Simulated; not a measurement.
**Li3B2: a trial structure relaxed**

Where does this trial cell of Li3B2 go when cell and atoms are let free?

Program: an electronic-structure code. Level of theory: DFT PBE, scalar-relativistic, plane waves, PAW. These are calculated values, not measurements.

## Step 1: The structure to begin with

The structure is trigonal, space group P-3m1 (No. 164). The conventional cell has a = 3.447 Å, b = 3.447 Å, c = 5.499 Å, α = 90.00°, β = 90.00°, γ = 120.00°. Around Li (site symmetry 3m) lie 3 Li at 2.18 Å and 4 B at 2.28 to 2.43 Å. Li (site symmetry -3m) is surrounded by 6 B at 2.19 Å. B (site symmetry 3m) is surrounded by 7 Li at 2.19 to 2.43 Å.

Coordinates:

```cif
data_structure
_symmetry_space_group_name_H-M 'P-3m1'
_symmetry_Int_Tables_number 164
_cell_length_a 3.4471
_cell_length_b 3.4471
_cell_length_c 5.4991
_cell_angle_alpha 90.000
_cell_angle_beta 90.000
_cell_angle_gamma 120.000
_cell_volume 56.59
loop_
_atom_site_label
_atom_site_type_symbol
_atom_site_symmetry_multiplicity
_atom_site_Wyckoff_symbol
_atom_site_fract_x
_atom_site_fract_y
_atom_site_fract_z
_atom_site_occupancy
Li1 Li 2 d 0.33333 0.66667 0.58028 1
Li2 Li 1 a 0.00000 0.00000 0.00000 1
B1 B 2 d 0.33333 0.66667 0.16483 1
```

A structure generator made this guess: species swapped into a database cell of Mg2Sb3 (P-3m1, No. 164), with B on the Mg sites and Li on the Sb sites. Lengths come from tabulated atomic sizes and are only a guess.

## Step 2: A first look at the guess

input.yaml

```yaml
crystal:
  lattice:
    - [3.44714306, 0.0, 0.0]
    - [-1.72357153, 2.98531346, 0.0]
    - [0.0, 0.0, 5.49909068]
  atoms:
    - { symbol: Li, position: [0.33333333, 0.66666667, 0.580275] }
    - { symbol: Li, position: [0.66666667, 0.33333333, 0.419725] }
    - { symbol: Li, position: [0.0, 0.0, 0.0] }
    - { symbol: B, position: [0.33333333, 0.66666667, 0.16483299] }
    - { symbol: B, position: [0.66666667, 0.33333333, 0.83516701] }
basis:
  ecutwfc: 420
kpoints:
  mp_grid: { grid: [6, 6, 4] }
hamiltonian:
  xc: pbe
scf:
  occupations: { method: gaussian, width: 0.1 }
  lower_state_search: "off"
output:
  forces: true
  stress: true
  eigenvalues: true
```

On the command line:

```bash
$ dft run input.yaml --threads 1 --pin off --max-ram 2048MiB --backend cpu --events-out ev --progress --plain --runs-dir out
```

Log (excerpt; [...] marks lines left out):

```text
Warning: RAYON_NUM_THREADS=1 ignored (pool sized by the plan → 1); use --threads N
[...]
Pseudopotentials: kind: paw
Pseudopotential: Li, paw, valence charge 3, recommended cutoff 420 eV (normal), Li.paw
Pseudopotential: B, paw, valence charge 3, recommended cutoff 420 eV (normal), B.paw
Functional definition: PBE
[...]
Crystal: 5 atoms, lattice volume = 56.590 Å³
Basis set: ecut = 420 eV, 1099 PW (Γ), exchange–correlation on 48×48×80 points (8 copies of the dense FFT grid, shifted against one another)
Bands: 13, of which v1, the nominal top of the filled ones, is band 8 counted from 1 (7 counted from 0)
Symmetry: 12 space group operations
Space group: P-3m1 (ITA 164), of the structure as read, at distance tolerance 3.8e-5 Å
k-points: 24 of 144
[...]
SCF iter   1: F=—  HF=-921.309587 eV  |F-HF|=—  |Δ(HF+E_count)|=         —  Δρ=2.36e-3  dr2=2.38e-3  ethr=1.77e-3  ⟨swp⟩=5.4  Hψ=1660  notcnv=0
[...]
SCF iter   6: F=-921.309811 eV  HF=-921.309811 eV  |F-HF|=8.17e-9  |Δ(HF+E_count)|=   3.69e-8  Δρ=2.42e-6  dr2=1.11e-8  ethr=6.67e-10  ⟨swp⟩=6.3  Hψ=1097  notcnv=0
[...]
SCF converged after 6 iterations
Free energy (F): -921.309811 eV
[...]
E sigma→0 (E₀):  -921.305357 eV
Entropy (-TS):   -0.008908 eV (-1.782 meV/atom)
Fermi energy:    3.793469 eV
[...]
--- Forces (eV/Å), atoms counted from 1 ---
  atom   1  Li    -0.00000000     0.00000000     1.71565416
  atom   2  Li     0.00000000    -0.00000000    -1.71565416
  atom   3  Li    -0.00000000     0.00000000     0.00000000
  atom   4  B      0.00000000     0.00000000    -1.58098794
  atom   5  B     -0.00000000    -0.00000000     1.58098794
[...]
--- Stress (GPa, compression-positive) ---
        5.106440      -0.000000       0.000000
       -0.000000       5.106440      -0.000000
        0.000000      -0.000000     -14.780479
  P = ⅓ Tr σ = -1.5225 GPa (-15.225 kbar)
--- Band table (eV; the first three rows and the last of 24) ---
  k-point 0: bands = ["-42.3777", "-42.1237", "-40.7422", "-4.7019", "-1.7572", "1.3058", "5.6319", "5.6319", "6.8410", "6.8410", "7.9151", "10.5511", "12.2555"]
[...]
```

Run time: 1 s. Hardware: 1 thread of Arm Neoverse V2, shared host; peak memory 0.36 GiB.

Read-out: pressure -1.5 GPa, largest force 1.72 eV/Å, gap on this mesh none (metal). A guess like this is first relaxed loosely on the coarse mesh.

## Step 3: A loose first relaxation

input.yaml, as its differences from that of step 2:

```diff
@@ -24 +24,6 @@
   eigenvalues: true
+relax:
+  adjacent_minimum: "off"
+  f_tol: 0.04
+  max_steps: 70
+  cell: { stress_tol: 0.4 }
```

On the command line:

```bash
$ dft run input.yaml --threads 1 --pin off --max-ram 2048MiB --backend cpu --events-out ev --progress --plain --runs-dir out
```

Log:

```text
Warning: RAYON_NUM_THREADS=1 ignored (pool sized by the plan → 1); use --threads N
Engine: dft, aarch64-unknown-linux-gnu
[... 4 set-up lines as earlier in the session ...]
  parameter kappa = 0.804
  parameter beta = 0.06672455060314922
  exchange = pbe_x(kappa = kappa, mu = beta*pi^2/3)
  correlation = pbe_c(beta = beta)
Crystal: 5 atoms, lattice volume = 56.590 Å³
Basis set: ecut = 420 eV, 1099 PW (Γ), exchange–correlation on 48×48×80 points (8 copies of the dense FFT grid, shifted against one another)
Bands: 13, of which v1, the nominal top of the filled ones, is band 8 counted from 1 (7 counted from 0)
[... 2 set-up lines as earlier in the session ...]
k-points: 24 of 144
Non-local potential: Li, projectors of the file, l = 0: 3, l = 1: 2, l = 2: 1
Non-local potential: B, projectors of the file, l = 0: 2, l = 1: 2, l = 2: 1
PAW form: soft (Blöchl's): semilocal exchange-correlation on the pseudo side does not see the compensation charge
PAW one-centre angular grid: Li, 110 points (default); XC on 64 Gauss nodes
PAW one-centre angular grid: B, 110 points (default); XC on 64 Gauss nodes
Initial density: superposition of atomic densities (neutral atoms: chi_scale 0, normalization atom), corrected by the library's trained network
Initial wavefunctions: pseudopotential atomic-orbital guess
Functional: x = pbe(κ = 0.804, μ = 0.2195149727645171), c = pbe(β = 0.06672455060314922)
SCF iter   1: F=—  HF=-921.309587 eV  |F-HF|=—  |Δ(HF+E_count)|=         —  Δρ=2.36e-3  dr2=2.38e-3  ethr=1.77e-3  ⟨swp⟩=5.4  Hψ=1660  notcnv=0
preconditioner: auto → none  [metal: Δε(μ)=0.065 eV  Ē_g=7.177 eV  σ=0.100 eV  W_gap=0.34  n_scr=8 (ndim 8)  ℏωp=14.8 eV  f_vac=0.000  D(μ)=1.76/eV (n_scr^D=10)  sad-step TF]
SCF iter   2: F=—  HF=-921.309671 eV  |F-HF|=—  |Δ(HF+E_count)|=   8.41e-5  Δρ=1.40e-3  dr2=9.14e-4  ethr=1.59e-5  ⟨swp⟩=1.6  Hψ=560  notcnv=0
SCF iter   3: F=—  HF=-921.309824 eV  |F-HF|=—  |Δ(HF+E_count)|=   1.53e-4  Δρ=8.96e-5  dr2=3.03e-6  ethr=6.09e-6  ⟨swp⟩=2.5  Hψ=398  notcnv=0
SCF iter   4: F=—  HF=-921.309811 eV  |F-HF|=—  |Δ(HF+E_count)|=   1.27e-5  Δρ=1.85e-5  dr2=4.26e-7  ethr=2.02e-8  ⟨swp⟩=2.2  Hψ=409  notcnv=0
SCF iter   5: F=—  HF=-921.309811 eV  |F-HF|=—  |Δ(HF+E_count)|=   3.63e-8  Δρ=8.48e-6  dr2=1.74e-7  ethr=2.84e-9  ⟨swp⟩=2.0  Hψ=351  notcnv=0
SCF iter   6: F=-921.309811 eV  HF=-921.309811 eV  |F-HF|=8.19e-9  |Δ(HF+E_count)|=   3.69e-8  Δρ=2.43e-6  dr2=1.11e-8  ethr=6.67e-10  ⟨swp⟩=6.3  Hψ=1099  notcnv=0
SCF 1 converged in 6 iterations: F = -921.309811 eV  dr2 = 1.11e-8
relax step   1: F+E_penalty+E_count = -921.30981141 eV  Δ(F+E_penalty+E_count) = +0.000e0 eV  max|allowed force component| = 1.716e0 eV/Å  Δτ_max = 0.0000 Å  P = -1.523 GPa  Ω = 56.590 Å³  (6 SCF iters, dr2 threshold 1.00e-7 eV, accepted)
Crystal: 5 atoms, lattice volume = 55.364 Å³
Basis set: ecut = 420 eV, 1103 PW (Γ), exchange–correlation on 48×48×80 points (8 copies of the dense FFT grid, shifted against one another)
Initial density: handed on by an earlier stage of this run
Initial wavefunctions: those handed on with the density
iter 1 solved again at ethr=9.35e-4 eV; its pass at ethr=3.10e-3 eV (dr2=1.40e-1 eV) is discarded
SCF iter   1: F=—  HF=-922.365820 eV  |F-HF|=—  |Δ(HF+E_count)|=         —  Δρ=1.01e-2  dr2=1.40e-1  ethr=9.35e-4  ⟨swp⟩=1.0  Hψ=2107  notcnv=0
preconditioner: auto → none  [metal: Δε(μ)=0.023 eV  Ē_g=7.642 eV  σ=0.100 eV  W_gap=0.13  n_scr=8 (ndim 8)  ℏωp=15.0 eV  f_vac=0.000  D(μ)=3.60/eV (n_scr^D=34)]
SCF iter   2: F=—  HF=-922.333752 eV  |F-HF|=—  |Δ(HF+E_count)|=   3.21e-2  Δρ=3.37e-3  dr2=9.16e-3  ethr=9.35e-4  ⟨swp⟩=2.0  Hψ=496  notcnv=0
SCF iter   3: F=—  HF=-922.331963 eV  |F-HF|=—  |Δ(HF+E_count)|=   1.79e-3  Δρ=1.74e-3  dr2=9.66e-4  ethr=6.11e-5  ⟨swp⟩=1.5  Hψ=437  notcnv=0
SCF iter   4: F=—  HF=-922.332169 eV  |F-HF|=—  |Δ(HF+E_count)|=   2.06e-4  Δρ=2.81e-4  dr2=2.53e-5  ethr=6.44e-6  ⟨swp⟩=1.8  Hψ=391  notcnv=0
SCF iter   5: F=—  HF=-922.332215 eV  |F-HF|=—  |Δ(HF+E_count)|=   4.55e-5  Δρ=2.46e-5  dr2=7.19e-7  ethr=1.69e-7  ⟨swp⟩=2.4  Hψ=389  notcnv=0
SCF iter   6: F=-922.332214 eV  HF=-922.332214 eV  |F-HF|=2.50e-9  |Δ(HF+E_count)|=   1.43e-7  Δρ=3.25e-6  dr2=3.45e-9  ethr=3.33e-9  ⟨swp⟩=6.2  Hψ=1420  notcnv=0
SCF 2 converged in 6 iterations: F = -922.332214 eV  dr2 = 3.45e-9
relax step   2: F+E_penalty+E_count = -922.33221441 eV  Δ(F+E_penalty+E_count) = -1.022e0 eV  max|allowed force component| = 1.901e0 eV/Å  Δτ_max = 0.1176 Å  P = -2.974 GPa  Ω = 55.364 Å³  energy of the carried Pulay correction = +5.004e-4 eV  (6 SCF iters, dr2 threshold 5.00e-7 eV, accepted)
Crystal: 5 atoms, lattice volume = 53.764 Å³
Basis set: ecut = 420 eV, 1043 PW (Γ), exchange–correlation on 48×48×80 points (8 copies of the dense FFT grid, shifted against one another)
SCF iter   1: F=—  HF=-923.682078 eV  |F-HF|=—  |Δ(HF+E_count)|=         —  Δρ=1.74e-2  dr2=4.99e-1  ethr=3.10e-3  ⟨swp⟩=4.6  Hψ=1698  notcnv=0
preconditioner: auto → none  [metal: Δε(μ)=0.050 eV  Ē_g=8.244 eV  σ=0.100 eV  W_gap=0.26  n_scr=8 (ndim 8)  ℏωp=15.2 eV  f_vac=0.000  D(μ)=2.09/eV (n_scr^D=22)]
SCF iter   2: F=—  HF=-923.565009 eV  |F-HF|=—  |Δ(HF+E_count)|=   1.17e-1  Δρ=3.70e-3  dr2=1.78e-2  ethr=3.10e-3  ⟨swp⟩=2.0  Hψ=607  notcnv=0  defer=23
SCF iter   3: F=—  HF=-923.559623 eV  |F-HF|=—  |Δ(HF+E_count)|=   5.39e-3  Δρ=1.76e-3  dr2=1.29e-3  ethr=1.19e-4  ⟨swp⟩=2.1  Hψ=346  notcnv=0  defer=24
SCF iter   4: F=—  HF=-923.559635 eV  |F-HF|=—  |Δ(HF+E_count)|=   1.21e-5  Δρ=3.95e-4  dr2=1.77e-4  ethr=8.60e-6  ⟨swp⟩=2.4  Hψ=431  notcnv=0  defer=24
SCF iter   5: F=—  HF=-923.559621 eV  |F-HF|=—  |Δ(HF+E_count)|=   1.40e-5  Δρ=1.33e-4  dr2=1.57e-5  ethr=1.18e-6  ⟨swp⟩=2.0  Hψ=423  notcnv=0  defer=24
SCF iter   6: F=-923.559618 eV  HF=-923.559618 eV  |F-HF|=2.01e-8  |Δ(HF+E_count)|=   3.16e-6  Δρ=6.12e-6  dr2=2.44e-8  ethr=3.33e-9  ⟨swp⟩=8.2  Hψ=1661  notcnv=0
SCF 3 converged in 6 iterations: F = -923.559618 eV  dr2 = 2.44e-8
relax step   3: F+E_penalty+E_count = -923.55961798 eV  Δ(F+E_penalty+E_count) = -1.227e0 eV  max|allowed force component| = 1.962e0 eV/Å  Δτ_max = 0.1700 Å  P = -4.531 GPa  Ω = 53.764 Å³  energy of the carried Pulay correction = +1.171e-3 eV  (6 SCF iters, dr2 threshold 5.00e-7 eV, accepted)
[... from here on, the SCF cycles and remarks between the steps are left out ...]
relax step   4: F+E_penalty+E_count = -924.31369690 eV  Δ(F+E_penalty+E_count) = -7.541e-1 eV  max|allowed force component| = 7.989e-1 eV/Å  Δτ_max = 0.1950 Å  P = -3.333 GPa  Ω = 51.737 Å³  energy of the carried Pulay correction = +2.048e-3 eV  (6 SCF iters, dr2 threshold 5.00e-7 eV, accepted)
relax step   5: F+E_penalty+E_count = -924.44605833 eV  Δ(F+E_penalty+E_count) = -1.324e-1 eV  max|allowed force component| = 3.288e-1 eV/Å  Δτ_max = 0.0790 Å  P = -0.960 GPa  Ω = 50.850 Å³  energy of the carried Pulay correction = +2.442e-3 eV  (5 SCF iters, dr2 threshold 5.00e-7 eV, accepted)
relax step   6: F+E_penalty+E_count = -924.51356690 eV  Δ(F+E_penalty+E_count) = -6.751e-2 eV  max|allowed force component| = 1.721e-1 eV/Å  Δτ_max = 0.0843 Å  P = +1.653 GPa  Ω = 50.829 Å³  energy of the carried Pulay correction = +2.452e-3 eV  (6 SCF iters, dr2 threshold 5.00e-7 eV, accepted)
relax step   7: F+E_penalty+E_count = -924.60609843 eV  Δ(F+E_penalty+E_count) = -9.253e-2 eV  max|allowed force component| = 2.161e-1 eV/Å  Δτ_max = 0.0717 Å  P = +3.253 GPa  Ω = 52.088 Å³  energy of the carried Pulay correction = +1.894e-3 eV  (6 SCF iters, dr2 threshold 5.00e-7 eV, accepted)
relax step   8: F+E_penalty+E_count = -924.70799557 eV  Δ(F+E_penalty+E_count) = -1.019e-1 eV  max|allowed force component| = 1.702e-1 eV/Å  Δτ_max = 0.0520 Å  P = +3.229 GPa  Ω = 54.056 Å³  energy of the carried Pulay correction = +1.047e-3 eV  (6 SCF iters, dr2 threshold 5.00e-7 eV, accepted)
relax step   9: F+E_penalty+E_count = -924.82197741 eV  Δ(F+E_penalty+E_count) = -1.140e-1 eV  max|allowed force component| = 2.870e-2 eV/Å  Δτ_max = 0.0496 Å  P = +3.502 GPa  Ω = 55.995 Å³  energy of the carried Pulay correction = +2.418e-4 eV  (6 SCF iters, dr2 threshold 5.00e-7 eV, accepted)
relax step  10: F+E_penalty+E_count = -924.91486254 eV  Δ(F+E_penalty+E_count) = -9.289e-2 eV  max|allowed force component| = 1.894e-1 eV/Å  Δτ_max = 0.0372 Å  P = +3.624 GPa  Ω = 57.819 Å³  energy of the carried Pulay correction = -4.910e-4 eV  (6 SCF iters, dr2 threshold 5.00e-7 eV, accepted)
relax step  11: F+E_penalty+E_count = -924.97727276 eV  Δ(F+E_penalty+E_count) = -6.241e-2 eV  max|allowed force component| = 2.711e-1 eV/Å  Δτ_max = 0.0241 Å  P = +1.554 GPa  Ω = 60.672 Å³  energy of the carried Pulay correction = -1.591e-3 eV  (7 SCF iters, dr2 threshold 5.00e-7 eV, accepted)
relax step  12: F+E_penalty+E_count = -925.00398172 eV  Δ(F+E_penalty+E_count) = -2.671e-2 eV  max|allowed force component| = 1.586e-1 eV/Å  Δτ_max = 0.0387 Å  P = +1.299 GPa  Ω = 62.957 Å³  energy of the carried Pulay correction = -2.435e-3 eV  (6 SCF iters, dr2 threshold 5.00e-7 eV, accepted)
relax step  13: F+E_penalty+E_count = -924.65777227 eV  Δ(F+E_penalty+E_count) = +3.462e-1 eV  max|allowed force component| = 8.480e-1 eV/Å  Δτ_max = 0.1928 Å  P = -4.576 GPa  Ω = 71.903 Å³  energy of the carried Pulay correction = -5.451e-3 eV  (6 SCF iters, dr2 threshold 5.00e-7 eV, rejected (line search))
relax step  14: F+E_penalty+E_count = -925.00988532 eV  Δ(F+E_penalty+E_count) = -5.904e-3 eV  max|allowed force component| = 1.760e-2 eV/Å  Δτ_max = 0.0141 Å  P = -0.237 GPa  Ω = 64.478 Å³  energy of the carried Pulay correction = -2.979e-3 eV  (9 SCF iters, accepted)
relax step  15: F+E_penalty+E_count = -925.03505195 eV  Δ(F+E_penalty+E_count) = -2.517e-2 eV  max|allowed force component| = 2.685e-2 eV/Å  Δτ_max = 0.0000 Å  P = +0.080 GPa  Ω = 64.478 Å³  stress off target by 7.28e-1 GPa  SCF on the basis re-selected at this cell (its energy is not comparable with the rows above)  (6 SCF iters)
relax step  16: F+E_penalty+E_count = -925.03759132 eV  Δ(F+E_penalty+E_count) = -2.539e-3 eV  max|allowed force component| = 7.272e-3 eV/Å  Δτ_max = 0.0137 Å  P = +0.098 GPa  Ω = 65.273 Å³  energy of the carried Pulay correction = -3.409e-4 eV  (6 SCF iters, dr2 threshold 5.00e-7 eV, accepted)
iter 1 solved again at ethr=2.05e-8 eV; its pass at ethr=3.10e-3 eV (dr2=3.07e-6 eV) is discarded
SCF iter   1: F=—  HF=-925.037901 eV  |F-HF|=—  |Δ(HF+E_count)|=         —  Δρ=5.27e-5  dr2=1.27e-7  ethr=2.05e-8  ⟨swp⟩=2.7  Hψ=2479  notcnv=0
preconditioner: auto → none  [insulator: Δε(μ)=0.117 eV  Ē_g=8.512 eV  σ=0.100 eV  W_gap=0.58  n_scr=4 (ndim 8)  ℏωp=13.8 eV  f_vac=0.000  D(μ)=1.65/eV (n_scr^D=4)  ε∞_Penn≈3.6]
SCF iter   2: F=—  HF=-925.037942 eV  |F-HF|=—  |Δ(HF+E_count)|=   4.12e-5  Δρ=2.66e-5  dr2=4.36e-8  ethr=8.44e-10  ⟨swp⟩=2.0  Hψ=499  notcnv=0
SCF iter   3: F=—  HF=-925.037945 eV  |F-HF|=—  |Δ(HF+E_count)|=   3.08e-6  Δρ=1.28e-5  dr2=4.81e-9  ethr=2.91e-10  ⟨swp⟩=2.2  Hψ=389  notcnv=0
iter 4 did not close the SCF: its close was put off for the readings that it lacked (scf_convergence_deferred on its scf_iter line)
SCF iter   4: F=-925.037946 eV  HF=-925.037946 eV  |F-HF|=3.08e-10  |Δ(HF+E_count)|=   9.27e-7  Δρ=5.27e-7  dr2=1.16e-10  ethr=3.21e-11  ⟨swp⟩=2.0  Hψ=499  notcnv=0
iter 5 did not close the SCF: its close was put off for the readings that it lacked (scf_convergence_deferred on its scf_iter line)
SCF iter   5: F=-925.037946 eV  HF=-925.037946 eV  |F-HF|=2.09e-11  |Δ(HF+E_count)|=  3.15e-10  Δρ=1.67e-7  dr2=1.66e-11  ethr=1.00e-12  ⟨swp⟩=2.3  Hψ=404  notcnv=0
SCF iter   6: F=-925.037946 eV  HF=-925.037946 eV  |F-HF|=1.48e-12  |Δ(HF+E_count)|=  2.85e-11  Δρ=2.13e-8  dr2=1.00e-13  ethr=1.00e-12  ⟨swp⟩=1.5  Hψ=740  notcnv=0
SCF 17 converged in 6 iterations: F = -925.037946 eV  dr2 = 1.00e-13
relax step  17: F+E_penalty+E_count = -925.03794605 eV  Δ(F+E_penalty+E_count) = -3.547e-4 eV  max|allowed force component| = 7.239e-3 eV/Å  Δτ_max = 0.0000 Å  P = +0.098 GPa  Ω = 65.273 Å³  stress off target by 1.63e-1 GPa  SCF on the basis re-selected at this cell (its energy is not comparable with the rows above)  (6 SCF iters)
basis re-selected at this cell: Δ(F+E_penalty+E_count) = -3.547e-4 eV, ΔP = -0.000 GPa vs the last step (what re-selecting the basis moved, of the pressure what is left beyond the Pulay correction that the steps carried, after the strain that the cell walked since its last selection, with what the two solves' SCF thresholds leave and, on support functions, any second-order correction that the steps lacked; it is no measure of the basis error at this ecutwfc). This SCF's stress stands 1.63e-1 GPa from its target on what of the cell is left free (relax.cell.stress_tol is 4.00e-1 GPa) and its largest allowed force component is 7.24e-3 eV/Å (relax.f_tol is 4.00e-2 eV/Å): within both
SCF converged after 6 iterations
Free energy (F): -925.037946 eV
Harris-Foulkes:  -925.037946 eV  (|F-HF|=1.48e-12)
Internal energy: -925.029699 eV  (E = F + TS)
E sigma→0 (E₀):  -925.033822 eV
Entropy (-TS):   -0.008247 eV (-1.649 meV/atom)
Fermi energy:    2.974313 eV
--- Per-component energies (eV) ---
  E_band       = -266.829948
  E_kinetic    = 160.576746
  E_local      = -674.907443  (includes V_loc(G=0)·N_el)
  E_nonlocal   = -75.646120
  E_hartree    = 241.265719
  E_xc         = -95.113474
  E_vxc        = -116.062467  (∫ρ·V_xc dr)
  E_paw        = -220.285830  (= ΣΔE_a)
  E_vpaw       = -43.322109  (= ΣTr[D̂ρ^β])
  E_aug_tail   = 0.000009  (compensation charges beyond the density's cutoff)
  E_ewald      = -260.919305
  E_smearing   = -0.008247  (= −TS)
  E_closure    = -0.000000  (closes the sum)
  Σ components = -925.037946   (vs F -925.037946, Δ=0.00e0)
--- Forces (eV/Å), atoms counted from 1 ---
  atom   1  Li     0.00000000    -0.00000000     0.00657573
  atom   2  Li    -0.00000000     0.00000000    -0.00657573
  atom   3  Li     0.00000000     0.00000000     0.00000000
  atom   4  B     -0.00000000     0.00000000    -0.00723866
  atom   5  B      0.00000000    -0.00000000     0.00723866
  max |Σ_I F_I| component: 1.47e-16 eV/Å
--- Stress (GPa, compression-positive) ---
        0.162897      -0.000000       0.000000
       -0.000000       0.162897      -0.000000
        0.000000       0.000000      -0.033030
  P = ⅓ Tr σ = 0.0976 GPa (0.976 kbar)
--- Band table (eV; the first three rows and the last of 24) ---
  k-point 0: bands = ["-43.4377", "-43.4330", "-41.4328", "-6.9711", "-1.4484", "0.9174", "2.8561", "2.8561", "6.7083", "6.7083", "7.2964", "8.2005", "9.4502"]
  k-point 1: bands = ["-43.4377", "-43.4331", "-41.4328", "-6.9697", "-1.5426", "1.2360", "2.8566", "2.8566", "5.8161", "6.7095", "6.7095", "9.2147", "10.3636"]
  k-point 2: bands = ["-43.4376", "-43.4332", "-41.4328", "-6.9683", "-1.6248", "1.6066", "2.8570", "2.8570", "4.9688", "6.7107", "6.7107", "9.2709", "10.7230"]
  k-point 23: bands = ["-43.4299", "-43.4299", "-41.4215", "-4.1258", "-4.1258", "-0.4284", "3.0664", "3.0664", "4.3645", "6.6376", "6.6376", "7.9870", "9.4679"]
--- Relaxed structure (15 steps of the walk, 14 accepted, 2 SCFs on fresh bases) ---
  F+E_penalty+E_count = -925.03794605 eV   max|allowed force component| = 7.239e-3 eV/Å   (the final SCF, on the basis selected at the relaxed cell)
  cell:  # Å, volume = 65.2735 Å³
    - [3.300659310223173, -4.611283423108478e-34, -6.340514706774158e-34]
    - [-1.6503296551115865, 2.85845481189089, 3.1702573533870784e-34]
    - [-1.0114771776541724e-33, -4.593948756195813e-50, 6.918383078014076]
  atoms:
    - { symbol: Li, position: [0.3333333333333333, 0.6666666666666666, 0.6892519181283993] }
    - { symbol: Li, position: [0.6666666666666666, 0.3333333333333333, 0.31074808187160063] }
    - { symbol: Li, position: [-7.507071715298576e-35, -3.978331973726559e-34, 1.1356431230038392e-18] }
    - { symbol: B, position: [0.3333333333333333, 0.6666666666666666, 0.010714115702614936] }
    - { symbol: B, position: [0.6666666666666666, 0.3333333333333333, 0.9892858842973852] }
```

It took 20 s on 1 thread of Arm Neoverse V2, shared host; peak memory 0.39 GiB.

Step by step:

```csv
step,E - E(step 1) (eV/cell),largest force component (eV/Å),pressure (GPa),volume (Å³)
1,0.0000,1.7157,-1.52,56.59
2,-1.0224,1.9005,-2.97,55.36
3,-2.2498,1.9621,-4.53,53.76
4,-3.0039,0.7989,-3.33,51.74
5,-3.1362,0.3288,-0.96,50.85
6,-3.2038,0.1721,1.65,50.83
7,-3.2963,0.2161,3.25,52.09
8,-3.3982,0.1702,3.23,54.06
9,-3.5122,0.0287,3.50,55.99
10,-3.6051,0.1894,3.62,57.82
11,-3.6675,0.2711,1.55,60.67
12,-3.6942,0.1586,1.30,62.96
13,-3.3480,0.8480,-4.58,71.90
14,-3.7001,0.0176,-0.24,64.48
15,-3.7252,0.0268,0.08,64.48
16,-3.7278,0.0073,0.10,65.27
17,-3.7281,0.0072,0.10,65.27
```

Step 1 is the start. Steps 15, 17 each repeat the geometry before them on a plane-wave basis chosen anew, so the energy can jump there without any move. Step 13 was tried and not accepted.

|  | before | after | change |
| --- | --- | --- | --- |
| a (Å) | 3.447 | 3.301 | -4.2 % |
| b (Å) | 3.447 | 3.301 | -4.2 % |
| c (Å) | 5.499 | 6.918 | +25.8 % |
| volume (Å³/atom) | 11.32 | 13.05 | +15.3 % |
| shortest distance (Å) | 2.177 | 1.907 | -12.4 % |
| space group (0.01 Å) | P-3m1 | P-3m1 | same |

The run keeps the 12 symmetry operations of the start, so it could not have lowered the symmetry.

(Part 1 of 2 ends here.)
